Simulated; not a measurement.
# InH3+ (doublet): PBE, BLYP, r2SCAN, PBE0 over a scan of the angle H3–In1–H4, def2-SVP, part 2 of 3


## 18. r2SCAN, 67.2°

File in.yaml:

```yaml
crystal:
  periodic: [false, false, false]
  atoms:
    - {symbol: In, position_ang: [0.000000, 0.003647, -0.000094]}
    - {symbol: H, position_ang: [0.000000, 2.355486, -0.069082]}
    - {symbol: H, position_ang: [0.000000, -1.412092, -0.883046]}
    - {symbol: H, position_ang: [0.000000, -1.358833, 0.962794]}
basis:
  gaussian: {orbitals: def2-SVP}
total_charge: 1
magnetization: {spin_polarized: true, initial_magnetization: 1}
hamiltonian: {xc: {name: r2SCAN}}
output: {forces: true}
```

Run with:

```console
$ dft run in.yaml --threads 1 --pin off --events-out ev --progress --plain --max-ram 2393MiB
```

Log:

```text
Functional definition: r2SCAN
  name "r2SCAN"
  cite "Furness, Kaplan, Ning, Perdew & Sun, J. Phys. Chem. Lett. 11, 8208 (2020) doi:10.1021/acs.jpclett.0c02405"
  cite "Furness, Kaplan, Ning, Perdew & Sun, J. Phys. Chem. Lett. 11, 9248 (2020) doi:10.1021/acs.jpclett.0c03077"
  parent r2scan
  parameter k0 = 0.174
  parameter k1 = 0.065
  parameter a1 = 4.9479
  exchange = r2scan_x(k0 = k0, k1 = k1, a1 = a1)
  correlation = r2scan_c
490 factors; their error is unknown
mean field evaluation 1: about -5206.3983 eV, gradient 1.7e1 eV
mean field evaluation 2: about -5191.9016 eV, gradient 3.4e1 eV
mean field evaluation 4: about -5211.3310 eV, gradient 4.7e0 eV
mean field evaluation 8: about -5211.7301 eV, gradient 4.5e-1 eV
mean field evaluation 16: about -5211.7796 eV, gradient 2.0e-3 eV
mean field -5211.77959428 eV, -191.5293674187 hartree, gradient 4.5e-6 eV, S^2 0.935046; 2 other end points of the search recorded, 0 dependent functions left out
the calculation of the forces begins
reference -5211.77960896 eV, -191.5293679583 hartree; 12, 11 occupied and 29, 30 virtual orbitals, 490 factors
Total energy: -5211.77960896 eV, -191.5293679583 hartree
Atom 0 at     0.000000     0.003647    -0.000094 Å, force    -0.000000     5.507753    -0.160252 eV/Å
Atom 1 at     0.000000     2.355486    -0.069082 Å, force     0.000000    -2.488128     0.073037 eV/Å
Atom 2 at     0.000000    -1.412092    -0.883046 Å, force     0.000000    -1.543708    -1.137628 eV/Å
Atom 3 at     0.000000    -1.358833     0.962794 Å, force     0.000000    -1.475916     1.224843 eV/Å
Dipole moment:     0.000000    -0.120982     0.003463 e Å
```

Wall time 2.4 s (1 thread of Arm Neoverse V2, shared host).

From the report: ⟨S²⟩ of the determinant 0.935 (pure doublet: 0.75).

## 19. r2SCAN, 92.0°

File in.yaml:

```yaml
crystal:
  periodic: [false, false, false]
  atoms:
    - {symbol: In, position_ang: [0.000000, -0.000298, 0.000020]}
    - {symbol: H, position_ang: [0.000000, 2.351541, -0.068968]}
    - {symbol: H, position_ang: [0.000000, -1.193409, -1.166344]}
    - {symbol: H, position_ang: [0.000000, -1.124228, 1.233018]}
basis:
  gaussian: {orbitals: def2-SVP}
total_charge: 1
magnetization: {spin_polarized: true, initial_magnetization: 1}
hamiltonian: {xc: {name: r2SCAN}}
output: {forces: true}
```

The command is unchanged.

Log:

```text
Functional definition: r2SCAN
  name "r2SCAN"
  cite "Furness, Kaplan, Ning, Perdew & Sun, J. Phys. Chem. Lett. 11, 8208 (2020) doi:10.1021/acs.jpclett.0c02405"
  cite "Furness, Kaplan, Ning, Perdew & Sun, J. Phys. Chem. Lett. 11, 9248 (2020) doi:10.1021/acs.jpclett.0c03077"
  parent r2scan
  parameter k0 = 0.174
  parameter k1 = 0.065
  parameter a1 = 4.9479
  exchange = r2scan_x(k0 = k0, k1 = k1, a1 = a1)
  correlation = r2scan_c
490 factors; their error is unknown
mean field evaluation 1: about -5209.3236 eV, gradient 1.4e1 eV
mean field evaluation 2: about -5201.3822 eV, gradient 2.8e1 eV
mean field evaluation 4: about -5209.9864 eV, gradient 1.1e1 eV
mean field evaluation 8: about -5211.6163 eV, gradient 1.7e0 eV
mean field evaluation 16: about -5211.6285 eV, gradient 1.1e-1 eV
mean field evaluation 32: about -5211.7406 eV, gradient 1.9e-5 eV
mean field -5211.74063098 eV, -191.5279355437 hartree, gradient 2.3e-5 eV, S^2 0.923732; 4 other end points of the search recorded, 0 dependent functions left out
the calculation of the forces begins
reference -5211.74064651 eV, -191.5279361147 hartree; 12, 11 occupied and 29, 30 virtual orbitals, 490 factors
Total energy: -5211.74064651 eV, -191.5279361147 hartree
Atom 0 at     0.000000    -0.000298     0.000020 Å, force    -0.000000     1.644509     1.147272 eV/Å
Atom 1 at     0.000000     2.351541    -0.068968 Å, force     0.000000    -1.078021    -0.289444 eV/Å
Atom 2 at     0.000000    -1.193409    -1.166344 Å, force     0.000000    -0.438405    -2.086879 eV/Å
Atom 3 at     0.000000    -1.124228     1.233018 Å, force     0.000000    -0.128082     1.229051 eV/Å
Dipole moment:    -0.000000     0.337373    -0.120499 e Å
```

Wall time 5.5 s (1 thread of Arm Neoverse V2, shared host).

From the report: ⟨S²⟩ of the determinant 0.924 (pure doublet: 0.75).

## 20. r2SCAN, 101.6°

File in.yaml:

```yaml
crystal:
  periodic: [false, false, false]
  atoms:
    - {symbol: In, position_ang: [0.000000, -0.002084, 0.000072]}
    - {symbol: H, position_ang: [0.000000, 2.349755, -0.068916]}
    - {symbol: H, position_ang: [0.000000, -1.093413, -1.262039]}
    - {symbol: H, position_ang: [0.000000, -1.018899, 1.322793]}
basis:
  gaussian: {orbitals: def2-SVP}
total_charge: 1
magnetization: {spin_polarized: true, initial_magnetization: 1}
hamiltonian: {xc: {name: r2SCAN}}
output: {forces: true}
```

Launched as before.

Log:

```text
Functional definition: r2SCAN
  name "r2SCAN"
  cite "Furness, Kaplan, Ning, Perdew & Sun, J. Phys. Chem. Lett. 11, 8208 (2020) doi:10.1021/acs.jpclett.0c02405"
  cite "Furness, Kaplan, Ning, Perdew & Sun, J. Phys. Chem. Lett. 11, 9248 (2020) doi:10.1021/acs.jpclett.0c03077"
  parent r2scan
  parameter k0 = 0.174
  parameter k1 = 0.065
  parameter a1 = 4.9479
  exchange = r2scan_x(k0 = k0, k1 = k1, a1 = a1)
  correlation = r2scan_c
490 factors; their error is unknown
mean field evaluation 1: about -5210.1133 eV, gradient 1.3e1 eV
mean field evaluation 2: about -5203.2723 eV, gradient 2.5e1 eV
mean field evaluation 4: about -5212.0470 eV, gradient 1.8e0 eV
mean field evaluation 8: about -5212.0702 eV, gradient 1.3e-2 eV
mean field evaluation 16: about -5212.0634 eV, gradient 9.5e-4 eV
mean field evaluation 32: about -5212.0651 eV, gradient 8.0e-6 eV
mean field -5212.06514339 eV, -191.5398611550 hartree, gradient 4.5e-7 eV, S^2 0.787555; 4 other end points of the search recorded, 0 dependent functions left out
the calculation of the forces begins
reference -5212.06515896 eV, -191.5398617271 hartree; 12, 11 occupied and 29, 30 virtual orbitals, 490 factors
Total energy: -5212.06515896 eV, -191.5398617271 hartree
Atom 0 at     0.000000    -0.002084     0.000072 Å, force    -0.000000    -0.223985     0.506284 eV/Å
Atom 1 at     0.000000     2.349755    -0.068916 Å, force     0.000000    -0.497711    -0.126471 eV/Å
Atom 2 at     0.000000    -1.093413    -1.262039 Å, force     0.000000     0.294886    -1.851278 eV/Å
Atom 3 at     0.000000    -1.018899     1.322793 Å, force     0.000000     0.426810     1.471465 eV/Å
Dipole moment:    -0.000000     0.565743    -0.067255 e Å
```

Wall time 8 s (1 thread of Arm Neoverse V2, shared host).

From the report: ⟨S²⟩ of the determinant 0.788 (pure doublet: 0.75).

## 21. r2SCAN, 123.1°

File in.yaml:

```yaml
crystal:
  periodic: [false, false, false]
  atoms:
    - {symbol: In, position_ang: [0.000000, -0.006525, 0.000200]}
    - {symbol: H, position_ang: [0.000000, 2.345314, -0.068788]}
    - {symbol: H, position_ang: [0.000000, -0.843287, -1.443321]}
    - {symbol: H, position_ang: [0.000000, -0.758775, 1.489368]}
basis:
  gaussian: {orbitals: def2-SVP}
total_charge: 1
magnetization: {spin_polarized: true, initial_magnetization: 1}
hamiltonian: {xc: {name: r2SCAN}}
output: {forces: true}
```

Launched as before.

Log:

```text
Functional definition: r2SCAN
  name "r2SCAN"
  cite "Furness, Kaplan, Ning, Perdew & Sun, J. Phys. Chem. Lett. 11, 8208 (2020) doi:10.1021/acs.jpclett.0c02405"
  cite "Furness, Kaplan, Ning, Perdew & Sun, J. Phys. Chem. Lett. 11, 9248 (2020) doi:10.1021/acs.jpclett.0c03077"
  parent r2scan
  parameter k0 = 0.174
  parameter k1 = 0.065
  parameter a1 = 4.9479
  exchange = r2scan_x(k0 = k0, k1 = k1, a1 = a1)
  correlation = r2scan_c
490 factors; their error is unknown
mean field evaluation 1: about -5211.4659 eV, gradient 1.1e1 eV
mean field evaluation 2: about -5205.7217 eV, gradient 2.0e1 eV
mean field evaluation 4: about -5212.7782 eV, gradient 1.8e0 eV
mean field evaluation 8: about -5212.8128 eV, gradient 3.1e-2 eV
mean field evaluation 16: about -5212.8066 eV, gradient 1.5e-5 eV
mean field evaluation 32: about -5212.7685 eV, gradient 7.9e-1 eV
mean field -5212.80655086 eV, -191.5671073769 hartree, gradient 1.5e-5 eV, S^2 0.752808; 3 other end points of the search recorded, 0 dependent functions left out
the calculation of the forces begins
reference -5212.80656640 eV, -191.5671079479 hartree; 12, 11 occupied and 29, 30 virtual orbitals, 490 factors
Total energy: -5212.80656640 eV, -191.5671079479 hartree
Atom 0 at     0.000000    -0.006525     0.000200 Å, force    -0.000000    -0.729231     0.020027 eV/Å
Atom 1 at     0.000000     2.345314    -0.068788 Å, force     0.000000    -0.358716     0.010327 eV/Å
Atom 2 at     0.000000    -0.843287    -1.443321 Å, force     0.000000     0.514087    -1.066178 eV/Å
Atom 3 at     0.000000    -0.758775     1.489368 Å, force     0.000000     0.573860     1.035824 eV/Å
Dipole moment:    -0.000000     0.476501    -0.013930 e Å
```

Wall time 3.5 s (1 thread of Arm Neoverse V2, shared host).

From the report: ⟨S²⟩ of the determinant 0.753 (pure doublet: 0.75).

## 22. r2SCAN, 138.2°

File in.yaml:

```yaml
crystal:
  periodic: [false, false, false]
  atoms:
    - {symbol: In, position_ang: [0.000000, -0.009938, 0.000298]}
    - {symbol: H, position_ang: [0.000000, 2.341901, -0.068690]}
    - {symbol: H, position_ang: [0.000000, -0.649780, -1.540651]}
    - {symbol: H, position_ang: [0.000000, -0.560003, 1.575396]}
basis:
  gaussian: {orbitals: def2-SVP}
total_charge: 1
magnetization: {spin_polarized: true, initial_magnetization: 1}
hamiltonian: {xc: {name: r2SCAN}}
```

Launched as before.

Log, shortened:

```text
Functional definition: r2SCAN
  name "r2SCAN"
  cite "Furness, Kaplan, Ning, Perdew & Sun, J. Phys. Chem. Lett. 11, 8208 (2020) doi:10.1021/acs.jpclett.0c02405"
  cite "Furness, Kaplan, Ning, Perdew & Sun, J. Phys. Chem. Lett. 11, 9248 (2020) doi:10.1021/acs.jpclett.0c03077"
  parent r2scan
[...]
490 factors; their error is unknown
[...]
mean field -5213.17955732 eV, -191.5808151116 hartree, gradient 5.2e-5 eV, S^2 0.752374; 0 other end points of the search recorded, 0 dependent functions left out
reference -5213.17957269 eV, -191.5808156765 hartree; 12, 11 occupied and 29, 30 virtual orbitals, 490 factors
Total energy: -5213.17957269 eV, -191.5808156765 hartree
```

Run time: 1.9 s. Hardware: 1 thread of Arm Neoverse V2, shared host.

From the report: ⟨S²⟩ of the determinant 0.752 (pure doublet: 0.75).

## 23. r2SCAN, 159.8°

File in.yaml:

```yaml
crystal:
  periodic: [false, false, false]
  atoms:
    - {symbol: In, position_ang: [0.000000, -0.015113, 0.000447]}
    - {symbol: H, position_ang: [0.000000, 2.336726, -0.068541]}
    - {symbol: H, position_ang: [0.000000, -0.354876, -1.633102]}
    - {symbol: H, position_ang: [0.000000, -0.260291, 1.650717]}
basis:
  gaussian: {orbitals: def2-SVP}
total_charge: 1
magnetization: {spin_polarized: true, initial_magnetization: 1}
hamiltonian: {xc: {name: r2SCAN}}
output: {forces: true}
```

Launched as before.

Log:

```text
Functional definition: r2SCAN
  name "r2SCAN"
  cite "Furness, Kaplan, Ning, Perdew & Sun, J. Phys. Chem. Lett. 11, 8208 (2020) doi:10.1021/acs.jpclett.0c02405"
  cite "Furness, Kaplan, Ning, Perdew & Sun, J. Phys. Chem. Lett. 11, 9248 (2020) doi:10.1021/acs.jpclett.0c03077"
  parent r2scan
  parameter k0 = 0.174
  parameter k1 = 0.065
  parameter a1 = 4.9479
  exchange = r2scan_x(k0 = k0, k1 = k1, a1 = a1)
  correlation = r2scan_c
490 factors; their error is unknown
mean field evaluation 1: about -5212.7281 eV, gradient 8.6e0 eV
mean field evaluation 2: about -5213.2478 eV, gradient 5.0e0 eV
mean field evaluation 4: about -5213.5118 eV, gradient 1.7e-1 eV
mean field evaluation 8: about -5213.5077 eV, gradient 1.4e-2 eV
mean field -5213.50765833 eV, -191.5928726012 hartree, gradient 8.2e-5 eV, S^2 0.751955; 0 other end points of the search recorded, 0 dependent functions left out
the calculation of the forces begins
reference -5213.50767327 eV, -191.5928731501 hartree; 12, 11 occupied and 29, 30 virtual orbitals, 490 factors
Total energy: -5213.50767327 eV, -191.5928731501 hartree
Atom 0 at     0.000000    -0.015113     0.000447 Å, force     0.000000    -0.344592     0.008227 eV/Å
Atom 1 at     0.000000     2.336726    -0.068541 Å, force    -0.000000    -0.212002     0.006253 eV/Å
Atom 2 at     0.000000    -0.354876    -1.633102 Å, force    -0.000000     0.271665    -0.241082 eV/Å
Atom 3 at     0.000000    -0.260291     1.650717 Å, force    -0.000000     0.284929     0.226603 eV/Å
Dipole moment:    -0.000000     0.261070    -0.007639 e Å
```

Wall time 2 s (1 thread of Arm Neoverse V2, shared host).

From the report: ⟨S²⟩ of the determinant 0.752 (pure doublet: 0.75).

## 24. r2SCAN, 174.7°

File in.yaml:

```yaml
crystal:
  periodic: [false, false, false]
  atoms:
    - {symbol: In, position_ang: [0.000000, -0.018790, 0.000553]}
    - {symbol: H, position_ang: [0.000000, 2.333049, -0.068435]}
    - {symbol: H, position_ang: [0.000000, -0.144290, -1.663229]}
    - {symbol: H, position_ang: [0.000000, -0.048336, 1.668675]}
basis:
  gaussian: {orbitals: def2-SVP}
total_charge: 1
magnetization: {spin_polarized: true, initial_magnetization: 1}
hamiltonian: {xc: {name: r2SCAN}}
output: {forces: true}
```

Same command.

Log:

```text
Functional definition: r2SCAN
  name "r2SCAN"
  cite "Furness, Kaplan, Ning, Perdew & Sun, J. Phys. Chem. Lett. 11, 8208 (2020) doi:10.1021/acs.jpclett.0c02405"
  cite "Furness, Kaplan, Ning, Perdew & Sun, J. Phys. Chem. Lett. 11, 9248 (2020) doi:10.1021/acs.jpclett.0c03077"
  parent r2scan
  parameter k0 = 0.174
  parameter k1 = 0.065
  parameter a1 = 4.9479
  exchange = r2scan_x(k0 = k0, k1 = k1, a1 = a1)
  correlation = r2scan_c
490 factors; their error is unknown
mean field evaluation 1: about -5212.8541 eV, gradient 8.4e0 eV
mean field evaluation 2: about -5213.3953 eV, gradient 4.5e0 eV
mean field evaluation 4: about -5213.5821 eV, gradient 1.5e-1 eV
mean field evaluation 8: about -5213.5772 eV, gradient 9.3e-3 eV
mean field evaluation 16: about -5213.5772 eV, gradient 9.9e-6 eV
mean field -5213.57721829 eV, -191.5954288827 hartree, gradient 9.9e-6 eV, S^2 0.751840; 0 other end points of the search recorded, 0 dependent functions left out
the calculation of the forces begins
reference -5213.57723315 eV, -191.5954294288 hartree; 12, 11 occupied and 29, 30 virtual orbitals, 490 factors
Total energy: -5213.57723315 eV, -191.5954294288 hartree
Atom 0 at     0.000000    -0.018790     0.000553 Å, force     0.000000     0.148994    -0.006043 eV/Å
Atom 1 at     0.000000     2.333049    -0.068435 Å, force    -0.000000    -0.145082     0.004332 eV/Å
Atom 2 at     0.000000    -0.144290    -1.663229 Å, force    -0.000000    -0.004789    -0.096939 eV/Å
Atom 3 at     0.000000    -0.048336     1.668675 Å, force    -0.000000     0.000877     0.098650 eV/Å
Dipole moment:    -0.000000     0.182175    -0.005349 e Å
```

Wall time 2 s (1 thread of Arm Neoverse V2, shared host).

From the report: ⟨S²⟩ of the determinant 0.752 (pure doublet: 0.75).

## 25. r2SCAN, 180.0°

File in.yaml:

```yaml
crystal:
  periodic: [false, false, false]
  atoms:
    - {symbol: In, position_ang: [0.000000, -0.020116, 0.000591]}
    - {symbol: H, position_ang: [0.000000, 2.331723, -0.068397]}
    - {symbol: H, position_ang: [0.000000, -0.068144, -1.667226]}
    - {symbol: H, position_ang: [0.000000, 0.027908, 1.668283]}
basis:
  gaussian: {orbitals: def2-SVP}
total_charge: 1
magnetization: {spin_polarized: true, initial_magnetization: 1}
hamiltonian: {xc: {name: r2SCAN}}
output: {forces: true}
```

Same command.

Log:

```text
Functional definition: r2SCAN
  name "r2SCAN"
  cite "Furness, Kaplan, Ning, Perdew & Sun, J. Phys. Chem. Lett. 11, 8208 (2020) doi:10.1021/acs.jpclett.0c02405"
  cite "Furness, Kaplan, Ning, Perdew & Sun, J. Phys. Chem. Lett. 11, 9248 (2020) doi:10.1021/acs.jpclett.0c03077"
  parent r2scan
  parameter k0 = 0.174
  parameter k1 = 0.065
  parameter a1 = 4.9479
  exchange = r2scan_x(k0 = k0, k1 = k1, a1 = a1)
  correlation = r2scan_c
490 factors; their error is unknown
mean field evaluation 1: about -5212.8424 eV, gradient 8.4e0 eV
mean field evaluation 2: about -5213.3844 eV, gradient 4.7e0 eV
mean field evaluation 4: about -5213.5739 eV, gradient 1.5e-1 eV
mean field evaluation 8: about -5213.5687 eV, gradient 7.3e-3 eV
mean field -5213.56869187 eV, -191.5951155424 hartree, gradient 5.9e-5 eV, S^2 0.751850; 0 other end points of the search recorded, 0 dependent functions left out
the calculation of the forces begins
reference -5213.56870676 eV, -191.5951160897 hartree; 12, 11 occupied and 29, 30 virtual orbitals, 490 factors
Total energy: -5213.56870676 eV, -191.5951160897 hartree
Atom 0 at     0.000000    -0.020116     0.000591 Å, force    -0.000000     0.345740    -0.011707 eV/Å
Atom 1 at     0.000000     2.331723    -0.068397 Å, force    -0.000000    -0.120985     0.003638 eV/Å
Atom 2 at     0.000000    -0.068144    -1.667226 Å, force     0.000000    -0.115059    -0.087062 eV/Å
Atom 3 at     0.000000     0.027908     1.668283 Å, force     0.000000    -0.109696     0.095132 eV/Å
Dipole moment:    -0.000000     0.155523    -0.004582 e Å
```

Run time: 2.1 s. Hardware: 1 thread of Arm Neoverse V2, shared host.

From the report: ⟨S²⟩ of the determinant 0.752 (pure doublet: 0.75).

From 174.7°: +0.2 kcal/mol.

## 26. PBE0, 67.2°

File in.yaml:

```yaml
crystal:
  periodic: [false, false, false]
  atoms:
    - {symbol: In, position_ang: [0.000000, 0.003647, -0.000094]}
    - {symbol: H, position_ang: [0.000000, 2.355486, -0.069082]}
    - {symbol: H, position_ang: [0.000000, -1.412092, -0.883046]}
    - {symbol: H, position_ang: [0.000000, -1.358833, 0.962794]}
basis:
  gaussian: {orbitals: def2-SVP}
total_charge: 1
magnetization: {spin_polarized: true, initial_magnetization: 1}
hamiltonian: {xc: {name: PBE0}}
output: {forces: true, orbitals: {seedname: orbitals}}
```

The command is unchanged.

Log:

```text
Functional definition: PBE0
  name "PBE0"
  cite "Adamo & Barone, J. Chem. Phys. 110, 6158 (1999) doi:10.1063/1.478522"
  cite "Perdew, Burke & Ernzerhof, Phys. Rev. Lett. 77, 3865 (1996) doi:10.1103/PhysRevLett.77.3865"
  parent pbe
  parameter a = 0.25
  parameter kappa = 0.804
  parameter beta = 0.06672455060314922
  exchange = (1 - a)*pbe_x(kappa = kappa, mu = beta*pi^2/3) + a*exact_x
  correlation = pbe_c(beta = beta)
492 factors; integrals over basis functions are off by at most 1.3e-3 eV
mean field evaluation 1: about -5209.4279 eV, gradient 5.3e0 eV
mean field evaluation 2: about -5209.6258 eV, gradient 2.7e0 eV
mean field evaluation 4: about -5209.6816 eV, gradient 1.1e0 eV
mean field evaluation 8: about -5209.7225 eV, gradient 2.4e-1 eV
mean field evaluation 16: about -5209.7345 eV, gradient 7.4e-4 eV
mean field -5209.73445162 eV, -191.4542098121 hartree, gradient 3.8e-5 eV, S^2 0.845059; 2 other end points of the search recorded, 0 dependent functions left out
the calculation of the forces begins
reference -5209.73448184 eV, -191.4542109226 hartree; 12, 11 occupied and 29, 30 virtual orbitals, 492 factors
Total energy: -5209.73448184 eV, -191.4542109226 hartree
Atom 0 at     0.000000     0.003647    -0.000094 Å, force    -0.000000     5.791981    -0.168595 eV/Å
Atom 1 at     0.000000     2.355486    -0.069082 Å, force     0.000000    -2.771321     0.081370 eV/Å
Atom 2 at     0.000000    -1.412092    -0.883046 Å, force     0.000000    -1.543126    -1.097924 eV/Å
Atom 3 at     0.000000    -1.358833     0.962794 Å, force     0.000000    -1.477534     1.185149 eV/Å
Dipole moment:     0.000000    -0.135736     0.003904 e Å
```

It took 1.8 s on 1 thread of Arm Neoverse V2, shared host.

From the report: ⟨S²⟩ of the determinant 0.845 (pure doublet: 0.75).

## 27. PBE0, 92.0°

File in.yaml:

```yaml
crystal:
  periodic: [false, false, false]
  atoms:
    - {symbol: In, position_ang: [0.000000, -0.000298, 0.000020]}
    - {symbol: H, position_ang: [0.000000, 2.351541, -0.068968]}
    - {symbol: H, position_ang: [0.000000, -1.193409, -1.166344]}
    - {symbol: H, position_ang: [0.000000, -1.124228, 1.233018]}
basis:
  gaussian: {orbitals: def2-SVP}
total_charge: 1
magnetization: {spin_polarized: true, initial_magnetization: 1}
hamiltonian: {xc: {name: PBE0}}
output: {forces: true, orbitals: {seedname: orbitals}}
```

Same command.

Log:

```text
Functional definition: PBE0
  name "PBE0"
  cite "Adamo & Barone, J. Chem. Phys. 110, 6158 (1999) doi:10.1063/1.478522"
  cite "Perdew, Burke & Ernzerhof, Phys. Rev. Lett. 77, 3865 (1996) doi:10.1103/PhysRevLett.77.3865"
  parent pbe
  parameter a = 0.25
  parameter kappa = 0.804
  parameter beta = 0.06672455060314922
  exchange = (1 - a)*pbe_x(kappa = kappa, mu = beta*pi^2/3) + a*exact_x
  correlation = pbe_c(beta = beta)
492 factors; integrals over basis functions are off by at most 6.8e-4 eV
mean field evaluation 1: about -5207.6687 eV, gradient 1.3e1 eV
mean field evaluation 2: about -5203.9837 eV, gradient 2.1e1 eV
mean field evaluation 4: about -5209.6554 eV, gradient 1.6e0 eV
mean field evaluation 8: about -5209.7027 eV, gradient 1.3e-1 eV
mean field evaluation 16: about -5209.7030 eV, gradient 2.5e-3 eV
mean field evaluation 32: about -5209.7124 eV, gradient 9.6e-6 eV
mean field -5209.71243850 eV, -191.4534008448 hartree, gradient 2.2e-6 eV, S^2 0.861365; 2 other end points of the search recorded, 0 dependent functions left out
the calculation of the forces begins
reference -5209.71246911 eV, -191.4534019700 hartree; 12, 11 occupied and 29, 30 virtual orbitals, 492 factors
Total energy: -5209.71246911 eV, -191.4534019700 hartree
Atom 0 at     0.000000    -0.000298     0.000020 Å, force    -0.000000     0.341390     0.750248 eV/Å
Atom 1 at     0.000000     2.351541    -0.068968 Å, force     0.000000    -0.571966    -0.194467 eV/Å
Atom 2 at     0.000000    -1.193409    -1.166344 Å, force     0.000000     0.002637    -2.170101 eV/Å
Atom 3 at     0.000000    -1.124228     1.233018 Å, force     0.000000     0.227940     1.614320 eV/Å
Dipole moment:    -0.000000     0.561854    -0.092012 e Å
```

It took 3.6 s on 1 thread of Arm Neoverse V2, shared host.

From the report: ⟨S²⟩ of the determinant 0.861 (pure doublet: 0.75).

[end of part 2 of 3]
